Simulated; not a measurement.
# Bi: single points about a listed cell

Aim: see how energy, forces, stress and gap of Bi answer to distortions along a subgroup's directions, swapped elements. Nothing is relaxed unless a step says so.

Program: an electronic-structure code. Level of theory: DFT PBEsol, scalar-relativistic, plane waves, PAW. These are calculated values, not measurements.

**1. The structure to begin with**

The structure is trigonal, space group R-3m (No. 166). Conventional cell: a = 4.546 Å, b = 4.546 Å, c = 11.862 Å, α = 90.00°, β = 90.00°, γ = 120.00°. Bi (site symmetry 3m) is surrounded by 6 Bi at 3.07 to 3.53 Å.

Structure file:

```
Bi
1.0
     2.27300    1.31232    3.95400
    -2.27300    1.31232    3.95400
     0.00000   -2.62463    3.95400
Bi
2
Direct
  0.23389 0.23389 0.23389
  0.76611 0.76611 0.76611
```

The structure comes from the Crystallography Open Database.

**2. Strain and moves within a subgroup**

The change: strain xx, yy, zz, yz, xz, xy = +2.3, -4.6, -6.7, -3.4, -5.8, +6.0 %; atoms moved by 0.25 Å root mean square, at most 0.25 Å.

input.yaml reads:

```yaml
crystal:
  lattice:
    - [2.1738404395, 1.2550681348, 3.5140542093]
    - [-2.4773988024, 0.9823081734, 3.7790859718]
    - [-0.3879962371, -2.6366512281, 3.7790878588]
  atoms:
    - { symbol: Bi, position: [0.2181848153, 0.2102392186, 0.2102392186] }
    - { symbol: Bi, position: [0.7818151847, 0.7897607814, 0.7897607814] }
basis:
  ecutwfc: 420
kpoints:
  mp_grid: { grid: [10, 10, 10] }
hamiltonian:
  xc: pbesol
scf:
  occupations: { method: gaussian, width: 0.1 }
output:
  forces: true
  stress: true
  eigenvalues: true
```

Log:

```text
Warning: crystal.lattice, of which some number shows no typed digit to judge by, misses the space group found at crystal.symmetry.tolerance 1.0e-5 by more than rounding, which is why this is a warning: the operation that it misses by the most changes a squared length by the fraction 3.91e-6, and from 1e-6 on that is taken for a strain and not for rounding. The run uses the lattice that is a stretch of the typed one, with no rotation, onto the one that keeps every operation to a double's rounding (on a very oblique basis the stretch itself rounds by more); the deck's lattice vector that moved farthest moved by 3.66e-6 Å. To run the lattice as typed, set crystal.symmetry.tolerance under 3.90e-6, the least fraction by which an operation that the lattice misses changes a squared length (the same key also sets how far an atom may lie from its image, so lowering it can lose operations that the atoms keep only within it), or set crystal.symmetry.detect: false (a key that needs symmetry detection or time reversal refuses this as the deck is read). crystal.lattice made exact, in Å and degrees: [[2.1738408106639158, 1.2550674919257836, 3.5140542092998683], [-2.477401920541358, 0.9823098870858005, 3.7790868472922434], [-0.38799616212552496, -2.636647670870601, 3.7790869833088334]]. Pasted over the deck's crystal.lattice, beside positions in fractional coordinates, it runs the same cell (given as lengths and angles, that cell in the form's own orientation, a rigid turn of the misfit's size from the one run here, for which a checkpoint.post_process_only pass over this run's state can be refused: where this run relaxes nothing, give such a pass this deck's own crystal.lattice, as typed; behind a relaxation, as crystal.lattice, the state's own cell, identity.cell in its checkpoint.json), and a matrix so pasted ends this notice, except on a very skew basis of the lattice, where the rounding of the pasted numbers themselves can read as a misfit: the cell is then moved again, and that move is told again. The lattice as run is in this notice's lattice.as_run_ang field (Run.prep()["deck_notices"] in Python, the deck_notice line of an events file, deck_notices of dft run --dry-run=json, or deck_notices in record.json in the deck's checkpoint.write directory).
Warning: RAYON_NUM_THREADS=1 ignored (pool sized by the plan → 1); use --threads N
Engine: dft, x86_64-unknown-linux-gnu
Pseudopotentials: kind: paw
Pseudopotential: Bi, paw, valence charge 15, recommended cutoff 420 eV (normal), Bi.paw
Functional definition: PBEsol
  exchange = pbesol_x
  correlation = pbesol_c
Crystal: 2 atoms, lattice volume = 63.934 Å³
Basis set: ecut = 420 eV, 1249 PW (Γ), exchange–correlation on 60×64×64 points (8 copies of the dense FFT grid, shifted against one another)
Bands: 19, of which v1, the nominal top of the filled ones, is band 15 counted from 1 (14 counted from 0)
Symmetry: 4 space group operations
Space group: C2/m (ITA 12), of the structure as read, at distance tolerance 4.0e-5 Å
k-points: 282 of 1000
Non-local potential: Bi, projectors of the file, l = 0: 2, l = 1: 2, l = 2: 2, l = 3: 2
PAW form: soft (Blöchl's): semilocal exchange-correlation on the pseudo side does not see the compensation charge
PAW frozen core: Bi, regenerated for the run's functional, and the local potential with it (the file was generated under x = pbe(κ = 0.804, μ = 0.2195149727645171), c = pbe(β = 0.06672455060314922))
PAW one-centre angular grid: Bi, 590 points (default); XC on 64 Gauss nodes
Initial density: superposition of atomic densities (neutral atoms: chi_scale 0, normalization atom), corrected by the library's trained network
Initial wavefunctions: pseudopotential atomic-orbital guess
Functional: x = pbesol(κ = 0.804, μ = 0.12345679012345678), c = pbesol(β = 0.046)
SCF iter   1: F=—  HF=-24482.628110 eV  |F-HF|=—  |Δ(HF+E_count)|=         —  Δρ=2.63e-3  dr2=5.02e-3  ethr=1.77e-3  ⟨swp⟩=6.1  Hψ=25052  notcnv=0
preconditioner: auto → Kerker (q_TF=auto, 2.405 Å⁻¹)  [metal: Δε(μ)=0.005 eV  Ē_g=21.024 eV  σ=0.100 eV  W_gap=0.03  n_scr=14 (ndim 8)  ℏωp=25.4 eV  f_vac=0.000  D(μ)=0.97/eV (n_scr^D=0)]
SCF iter   2: F=—  HF=-24482.628604 eV  |F-HF|=—  |Δ(HF+E_count)|=   4.94e-4  Δρ=1.54e-3  dr2=2.10e-3  ethr=1.67e-5  ⟨swp⟩=3.0  Hψ=12937  notcnv=0
SCF iter   3: F=—  HF=-24482.628009 eV  |F-HF|=—  |Δ(HF+E_count)|=   5.95e-4  Δρ=3.35e-4  dr2=1.48e-4  ethr=6.99e-6  ⟨swp⟩=3.0  Hψ=9593  notcnv=0
SCF iter   4: F=—  HF=-24482.627984 eV  |F-HF|=—  |Δ(HF+E_count)|=   2.50e-5  Δρ=1.17e-4  dr2=1.67e-5  ethr=4.94e-7  ⟨swp⟩=2.3  Hψ=6362  notcnv=0
SCF iter   5: F=—  HF=-24482.627984 eV  |F-HF|=—  |Δ(HF+E_count)|=   5.09e-7  Δρ=3.91e-5  dr2=1.58e-6  ethr=5.57e-8  ⟨swp⟩=2.1  Hψ=6445  notcnv=0
SCF iter   6: F=—  HF=-24482.627984 eV  |F-HF|=—  |Δ(HF+E_count)|=   8.98e-8  Δρ=1.14e-5  dr2=1.36e-7  ethr=5.26e-9  ⟨swp⟩=3.0  Hψ=9664  notcnv=0
SCF iter   7: F=-24482.627984 eV  HF=-24482.627984 eV  |F-HF|=1.84e-9  |Δ(HF+E_count)|=   1.61e-8  Δρ=3.31e-6  dr2=1.27e-8  ethr=3.33e-10  ⟨swp⟩=6.0  Hψ=23087  notcnv=0
SCF 1 converged in 7 iterations: F = -24482.627984 eV  dr2 = 1.27e-8
SCF converged after 7 iterations
Free energy (F): -24482.627984 eV
Harris-Foulkes:  -24482.627984 eV  (|F-HF|=1.84e-9)
Internal energy: -24482.623059 eV  (E = F + TS)
E sigma→0 (E₀):  -24482.625522 eV
Entropy (-TS):   -0.004925 eV (-2.463 meV/atom)
Fermi energy:    11.102908 eV
--- Per-component energies (eV) ---
  E_band       = -186.442426
  E_kinetic    = 613.097212
  E_local      = -3104.089059  (includes V_loc(G=0)·N_el)
  E_nonlocal   = 1122.732296
  E_hartree    = 1023.578075
  E_xc         = -303.214400
  E_vxc        = -291.886413  (∫ρ·V_xc dr)
  E_paw        = -21018.851368  (= ΣΔE_a)
  E_vpaw       = -573.449431  (= ΣTr[D̂ρ^β])
  E_aug_tail   = -0.000918  (compensation charges beyond the density's cutoff)
  E_ewald      = -2816.054401
  E_core_change = 0.179504  (= ΣΔE_core)
  E_smearing   = -0.004925  (= −TS)
  E_closure    = 0.000000  (closes the sum)
  Σ components = -24482.627984   (vs F -24482.627984, Δ=0.00e0)
--- Forces (eV/Å), atoms counted from 1 ---
  atom   1  Bi     2.43387964     1.40520093     2.96916238
  atom   2  Bi    -2.43387964    -1.40520093    -2.96916238
  max |Σ_I F_I| component: 4.44e-16 eV/Å
--- Stress (GPa, compression-positive) ---
       16.907267      -5.151245       7.550430
       -5.151245      22.855415       4.359241
        7.550429       4.359241       8.323587
  P = ⅓ Tr σ = 16.0288 GPa (160.288 kbar)
--- Band table (eV; the first three rows and the last of 282) ---
  k-point 0: bands = ["-12.5125", "-12.1784", "-12.1550", "-12.0301", "-11.8361", "-11.7627", "-11.6261", "-11.5634", "-11.5535", "-11.3380", "-3.3225", "4.5296", "8.8844", "9.0967", "11.1240", "11.3106", "13.6442", "15.0003", "15.7514"]
  k-point 1: bands = ["-12.5054", "-12.1852", "-12.1317", "-12.0251", "-11.8459", "-11.7612", "-11.6284", "-11.5762", "-11.5540", "-11.3427", "-3.2080", "4.1128", "8.8941", "9.1362", "10.9840", "11.3254", "13.8786", "14.6240", "16.0102"]
  k-point 2: bands = ["-12.4817", "-12.1983", "-12.0728", "-12.0175", "-11.8772", "-11.7510", "-11.6337", "-11.6171", "-11.5455", "-11.3615", "-2.8670", "3.1151", "8.6990", "9.3631", "10.7589", "11.2106", "14.1407", "14.4341", "16.2075"]
  k-point 281: bands = ["-12.4647", "-12.1616", "-12.1153", "-12.0304", "-11.8430", "-11.7612", "-11.6079", "-11.5751", "-11.5698", "-11.4158", "-2.3624", "2.2187", "8.3162", "8.9842", "9.5879", "11.8859", "12.8188", "13.1797", "17.7356"]
```

Run time: 11 s. Hardware: 1 thread of an x86-64 CPU, shared host; peak memory 0.59 GiB.

**3. Substitution of an element: Bi → Sb, probe on a coarse mesh**

The change: Sb takes all sites of Bi, and lengths are scaled by 0.964 as a first guess of the size; strain xx, yy, zz, yz, xz, xy = -2.2, -2.2, -5.2, +0.0, +0.0, +0.0 %; atoms moved by 0.15 Å root mean square, at most 0.15 Å.

input.yaml reads:

```yaml
crystal:
  lattice:
    - [2.1420815623, 1.2367313667, 3.6119692219]
    - [-2.1420815623, 1.2367313667, 3.6119692219]
    - [0.0, -2.4734627332, 3.6119692219]
  atoms:
    - { symbol: Sb, position: [0.2212445776, 0.2212445776, 0.2212445776] }
    - { symbol: Sb, position: [0.7787554224, 0.7787554224, 0.7787554224] }
basis:
  ecutwfc: 420
kpoints:
  mp_grid: { grid: [6, 6, 6] }
hamiltonian:
  xc: pbesol
scf:
  occupations: { method: gaussian, width: 0.1 }
output:
  forces: true
  stress: true
  eigenvalues: true
```

Log:

```text
Warning: RAYON_NUM_THREADS=1 ignored (pool sized by the plan → 1); use --threads N
Engine: dft, x86_64-unknown-linux-gnu
Pseudopotentials: kind: paw
Pseudopotential: Sb, paw, valence charge 15, recommended cutoff 420 eV (normal), Sb.paw
Functional definition: PBEsol
  exchange = pbesol_x
  correlation = pbesol_c
Crystal: 2 atoms, lattice volume = 57.413 Å³
Basis set: ecut = 420 eV, 1123 PW (Γ), exchange–correlation on 60×60×60 points (8 copies of the dense FFT grid, shifted against one another)
Bands: 19, of which v1, the nominal top of the filled ones, is band 15 counted from 1 (14 counted from 0)
Symmetry: 12 space group operations
Space group: R-3m (ITA 166), of the structure as read, at distance tolerance 3.9e-5 Å
k-points: 32 of 216
Non-local potential: Sb, projectors of the file, l = 0: 2, l = 1: 2, l = 2: 2, l = 3: 2
PAW form: soft (Blöchl's): semilocal exchange-correlation on the pseudo side does not see the compensation charge
PAW frozen core: Sb, regenerated for the run's functional, and the local potential with it (the file was generated under x = pbe(κ = 0.804, μ = 0.2195149727645171), c = pbe(β = 0.06672455060314922))
PAW one-centre angular grid: Sb, 590 points (default); XC on 64 Gauss nodes
Initial density: superposition of atomic densities (neutral atoms: chi_scale 0, normalization atom), corrected by the library's trained network
Initial wavefunctions: pseudopotential atomic-orbital guess
Functional: x = pbesol(κ = 0.804, μ = 0.12345679012345678), c = pbesol(β = 0.046)
SCF iter   1: F=—  HF=-12815.854069 eV  |F-HF|=—  |Δ(HF+E_count)|=         —  Δρ=2.97e-3  dr2=3.91e-3  ethr=1.77e-3  ⟨swp⟩=6.2  Hψ=3208  notcnv=0
preconditioner: auto → none  [insulator: Δε(μ)=0.360 eV  Ē_g=9.121 eV  σ=0.100 eV  W_gap=0.63  n_scr=14 (ndim 8)  ℏωp=15.5 eV  f_vac=0.000  D(μ)=0.42/eV (n_scr^D=0)  ε∞_Penn≈3.9]
SCF iter   2: F=—  HF=-12815.851105 eV  |F-HF|=—  |Δ(HF+E_count)|=   2.96e-3  Δρ=1.57e-3  dr2=6.76e-4  ethr=1.30e-5  ⟨swp⟩=2.9  Hψ=1366  notcnv=0
SCF iter   3: F=—  HF=-12815.851017 eV  |F-HF|=—  |Δ(HF+E_count)|=   8.79e-5  Δρ=3.99e-4  dr2=1.15e-4  ethr=2.25e-6  ⟨swp⟩=2.0  Hψ=1089  notcnv=0
SCF iter   4: F=—  HF=-12815.850972 eV  |F-HF|=—  |Δ(HF+E_count)|=   4.44e-5  Δρ=1.15e-4  dr2=4.72e-6  ethr=3.84e-7  ⟨swp⟩=2.0  Hψ=1086  notcnv=0
SCF iter   5: F=—  HF=-12815.850970 eV  |F-HF|=—  |Δ(HF+E_count)|=   2.09e-6  Δρ=6.86e-5  dr2=1.59e-6  ethr=1.57e-8  ⟨swp⟩=2.0  Hψ=1089  notcnv=0
SCF iter   6: F=-12815.850969 eV  HF=-12815.850969 eV  |F-HF|=8.40e-8  |Δ(HF+E_count)|=   9.20e-7  Δρ=1.58e-5  dr2=8.91e-8  ethr=3.33e-10  ⟨swp⟩=4.0  Hψ=2983  notcnv=0
SCF 1 converged in 6 iterations: F = -12815.850969 eV  dr2 = 8.91e-8
SCF converged after 6 iterations
Free energy (F): -12815.850969 eV
Harris-Foulkes:  -12815.850969 eV  (|F-HF|=8.40e-8)
Internal energy: -12815.848830 eV  (E = F + TS)
E sigma→0 (E₀):  -12815.849899 eV
Entropy (-TS):   -0.002140 eV (-1.070 meV/atom)
Fermi energy:    10.623095 eV
--- Per-component energies (eV) ---
  E_band       = -323.017651
  E_kinetic    = 418.256078
  E_local      = -3175.346967  (includes V_loc(G=0)·N_el)
  E_nonlocal   = 729.111979
  E_hartree    = 1444.547236
  E_xc         = -276.468226
  E_vxc        = -195.201255  (∫ρ·V_xc dr)
  E_paw        = -8999.822169  (= ΣΔE_a)
  E_vpaw       = -988.951452  (= ΣTr[D̂ρ^β])
  E_aug_tail   = -0.000004  (compensation charges beyond the density's cutoff)
  E_ewald      = -2956.790472
  E_core_change = 0.663714  (= ΣΔE_core)
  E_smearing   = -0.002140  (= −TS)
  E_closure    = 0.000000  (closes the sum)
  Σ components = -12815.850969   (vs F -12815.850969, Δ=0.00e0)
--- Forces (eV/Å), atoms counted from 1 ---
  atom   1  Sb     0.00000000     0.00000000     2.04250546
  atom   2  Sb     0.00000000    -0.00000000    -2.04250546
  max |Σ_I F_I| component: 1.85e-17 eV/Å
--- Stress (GPa, compression-positive) ---
        8.430684       0.000000       0.000000
        0.000000       8.430684      -0.000000
        0.000000      -0.000000       6.429434
  P = ⅓ Tr σ = 7.7636 GPa (77.636 kbar)
--- Band table (eV; the first three rows and the last of 32) ---
  k-point 0: bands = ["-18.8385", "-18.8385", "-18.7165", "-18.7165", "-18.6233", "-18.5445", "-18.5247", "-18.5247", "-18.4331", "-18.4331", "-2.6805", "6.3927", "8.3755", "8.3755", "9.3699", "11.8355", "13.1979", "13.1979", "16.0763"]
  k-point 1: bands = ["-18.8346", "-18.8237", "-18.7067", "-18.6993", "-18.6175", "-18.5637", "-18.5375", "-18.5267", "-18.4420", "-18.4401", "-2.3616", "4.7786", "8.2142", "8.7994", "9.5722", "11.9984", "12.9575", "13.0585", "15.0337"]
  k-point 2: bands = ["-18.8240", "-18.7831", "-18.6880", "-18.6598", "-18.6257", "-18.5886", "-18.5676", "-18.5267", "-18.4676", "-18.4574", "-1.4303", "2.4336", "7.9500", "8.7417", "9.9762", "11.2558", "12.3447", "12.4011", "16.2554"]
  k-point 31: bands = ["-18.8098", "-18.8098", "-18.7037", "-18.7037", "-18.6109", "-18.5550", "-18.5286", "-18.5286", "-18.4687", "-18.4687", "-1.3767", "2.4020", "8.5831", "8.5831", "9.3553", "10.9738", "10.9738", "12.3138", "17.3685"]
```

Wall time 1.3 s (1 thread of an x86-64 CPU, shared host); peak memory 0.38 GiB.

**4. Substitution of an element: Bi → Sb**

input.yaml: that of step 3 with these lines changed.

```diff
@@ -11,3 +11,3 @@
 kpoints:
-  mp_grid: { grid: [6, 6, 6] }
+  mp_grid: { grid: [12, 12, 12] }
 hamiltonian:
```

Log:

```text
Warning: RAYON_NUM_THREADS=1 ignored (pool sized by the plan → 1); use --threads N
Engine: dft, x86_64-unknown-linux-gnu
Pseudopotentials: kind: paw
Pseudopotential: Sb, paw, valence charge 15, recommended cutoff 420 eV (normal), Sb.paw
Functional definition: PBEsol
  exchange = pbesol_x
  correlation = pbesol_c
Crystal: 2 atoms, lattice volume = 57.413 Å³
Basis set: ecut = 420 eV, 1123 PW (Γ), exchange–correlation on 60×60×60 points (8 copies of the dense FFT grid, shifted against one another)
Bands: 19, of which v1, the nominal top of the filled ones, is band 15 counted from 1 (14 counted from 0)
Symmetry: 12 space group operations
Space group: R-3m (ITA 166), of the structure as read, at distance tolerance 3.9e-5 Å
k-points: 189 of 1728
Non-local potential: Sb, projectors of the file, l = 0: 2, l = 1: 2, l = 2: 2, l = 3: 2
PAW form: soft (Blöchl's): semilocal exchange-correlation on the pseudo side does not see the compensation charge
PAW frozen core: Sb, regenerated for the run's functional, and the local potential with it (the file was generated under x = pbe(κ = 0.804, μ = 0.2195149727645171), c = pbe(β = 0.06672455060314922))
PAW one-centre angular grid: Sb, 590 points (default); XC on 64 Gauss nodes
Initial density: superposition of atomic densities (neutral atoms: chi_scale 0, normalization atom), corrected by the library's trained network
Initial wavefunctions: pseudopotential atomic-orbital guess
Functional: x = pbesol(κ = 0.804, μ = 0.12345679012345678), c = pbesol(β = 0.046)
SCF iter   1: F=—  HF=-12815.808957 eV  |F-HF|=—  |Δ(HF+E_count)|=         —  Δρ=2.96e-3  dr2=4.66e-3  ethr=1.77e-3  ⟨swp⟩=6.1  Hψ=18811  notcnv=0
preconditioner: auto → Kerker (q_TF=auto, 2.449 Å⁻¹)  [metal: Δε(μ)=0.094 eV  Ē_g=9.113 eV  σ=0.100 eV  W_gap=0.43  n_scr=14 (ndim 8)  ℏωp=15.5 eV  f_vac=0.000  D(μ)=0.25/eV (n_scr^D=0)]
SCF iter   2: F=—  HF=-12815.806204 eV  |F-HF|=—  |Δ(HF+E_count)|=   2.75e-3  Δρ=2.04e-3  dr2=1.98e-3  ethr=1.55e-5  ⟨swp⟩=2.5  Hψ=7977  notcnv=0
SCF iter   3: F=—  HF=-12815.805728 eV  |F-HF|=—  |Δ(HF+E_count)|=   4.76e-4  Δρ=1.02e-3  dr2=3.22e-4  ethr=6.61e-6  ⟨swp⟩=2.0  Hψ=6428  notcnv=0
SCF iter   4: F=—  HF=-12815.805535 eV  |F-HF|=—  |Δ(HF+E_count)|=   1.92e-4  Δρ=4.08e-4  dr2=8.77e-5  ethr=1.07e-6  ⟨swp⟩=2.0  Hψ=5885  notcnv=0
SCF iter   5: F=—  HF=-12815.805494 eV  |F-HF|=—  |Δ(HF+E_count)|=   4.13e-5  Δρ=7.04e-5  dr2=4.98e-6  ethr=2.92e-7  ⟨swp⟩=2.0  Hψ=6428  notcnv=0
SCF iter   6: F=—  HF=-12815.805493 eV  |F-HF|=—  |Δ(HF+E_count)|=   6.72e-7  Δρ=2.40e-5  dr2=5.37e-7  ethr=1.66e-8  ⟨swp⟩=3.0  Hψ=6446  notcnv=0
SCF iter   7: F=—  HF=-12815.805493 eV  |F-HF|=—  |Δ(HF+E_count)|=   1.45e-7  Δρ=2.60e-5  dr2=2.52e-7  ethr=3.33e-10  ⟨swp⟩=6.2  Hψ=17734  notcnv=0
SCF iter   8: F=-12815.805493 eV  HF=-12815.805493 eV  |F-HF|=1.51e-9  |Δ(HF+E_count)|=   1.27e-7  Δρ=2.15e-6  dr2=5.94e-9  ethr=3.33e-10  ⟨swp⟩=3.0  Hψ=14550  notcnv=0
SCF 1 converged in 8 iterations: F = -12815.805493 eV  dr2 = 5.94e-9
SCF converged after 8 iterations
Free energy (F): -12815.805493 eV
Harris-Foulkes:  -12815.805493 eV  (|F-HF|=1.51e-9)
Internal energy: -12815.804142 eV  (E = F + TS)
E sigma→0 (E₀):  -12815.804818 eV
Entropy (-TS):   -0.001351 eV (-0.676 meV/atom)
Fermi energy:    10.613510 eV
--- Per-component energies (eV) ---
  E_band       = -322.920926
  E_kinetic    = 418.323989
  E_local      = -3175.486121  (includes V_loc(G=0)·N_el)
  E_nonlocal   = 729.168220
  E_hartree    = 1444.669446
  E_xc         = -276.463661
  E_vxc        = -195.198692  (∫ρ·V_xc dr)
  E_paw        = -8999.889254  (= ΣΔE_a)
  E_vpaw       = -989.067213  (= ΣTr[D̂ρ^β])
  E_aug_tail   = -0.000004  (compensation charges beyond the density's cutoff)
  E_ewald      = -2956.790472
  E_core_change = 0.663714  (= ΣΔE_core)
  E_smearing   = -0.001351  (= −TS)
  E_closure    = 0.000000  (closes the sum)
  Σ components = -12815.805493   (vs F -12815.805493, Δ=0.00e0)
--- Forces (eV/Å), atoms counted from 1 ---
  atom   1  Sb    -0.00000000     0.00000000     2.09777479
  atom   2  Sb    -0.00000000    -0.00000000    -2.09777479
  max |Σ_I F_I| component: 1.85e-17 eV/Å
--- Stress (GPa, compression-positive) ---
        8.658282      -0.000000       0.000000
        0.000000       8.658282      -0.000000
       -0.000000      -0.000000       6.208827
  P = ⅓ Tr σ = 7.8418 GPa (78.418 kbar)
--- Band table (eV; the first three rows and the last of 189) ---
  k-point 0: bands = ["-18.8366", "-18.8366", "-18.7150", "-18.7150", "-18.6205", "-18.5416", "-18.5229", "-18.5229", "-18.4309", "-18.4309", "-2.6812", "6.3976", "8.3744", "8.3744", "9.3753", "11.8325", "13.1936", "13.1936", "16.0808"]
  k-point 1: bands = ["-18.8357", "-18.8329", "-18.7124", "-18.7105", "-18.6191", "-18.5464", "-18.5262", "-18.5237", "-18.4330", "-18.4327", "-2.6012", "5.8572", "8.3285", "8.6192", "9.4056", "11.9363", "13.0945", "13.1863", "15.5381"]
  k-point 2: bands = ["-18.8328", "-18.8219", "-18.7051", "-18.6978", "-18.6149", "-18.5611", "-18.5356", "-18.5247", "-18.4396", "-18.4379", "-2.3623", "4.7805", "8.2123", "8.8019", "9.5762", "11.9967", "12.9569", "13.0586", "15.0348"]
  k-point 188: bands = ["-18.8080", "-18.8080", "-18.7022", "-18.7022", "-18.6081", "-18.5522", "-18.5267", "-18.5267", "-18.4664", "-18.4664", "-1.3802", "2.4106", "8.5811", "8.5811", "9.3508", "10.9745", "10.9745", "12.3228", "17.3673"]
```

Run time: 7.5 s. Hardware: 1 thread of an x86-64 CPU, shared host; peak memory 0.49 GiB.

**5. Summary of results**

| step | case | energy (meV/atom) | pressure (GPa) | largest force (eV/Å) | gap on the mesh (eV) |
| --- | --- | --- | --- | --- | --- |
| 2 | strain and moves within a subgroup | +0.0 | 16.0 | 4.09 | 0.00 |
| 4 | substitution of an element: Bi → Sb | n/a | 7.8 | 2.10 | 0.00 |

Energies are counted from step 2, with the smearing taken to zero. Other atoms or functionals have another zero of energy (n/a). A gap of 0.00 means a metal on the mesh.

**Reading.** These runs have no spin-orbit coupling; with Bi, Sb it would split and shift bands.
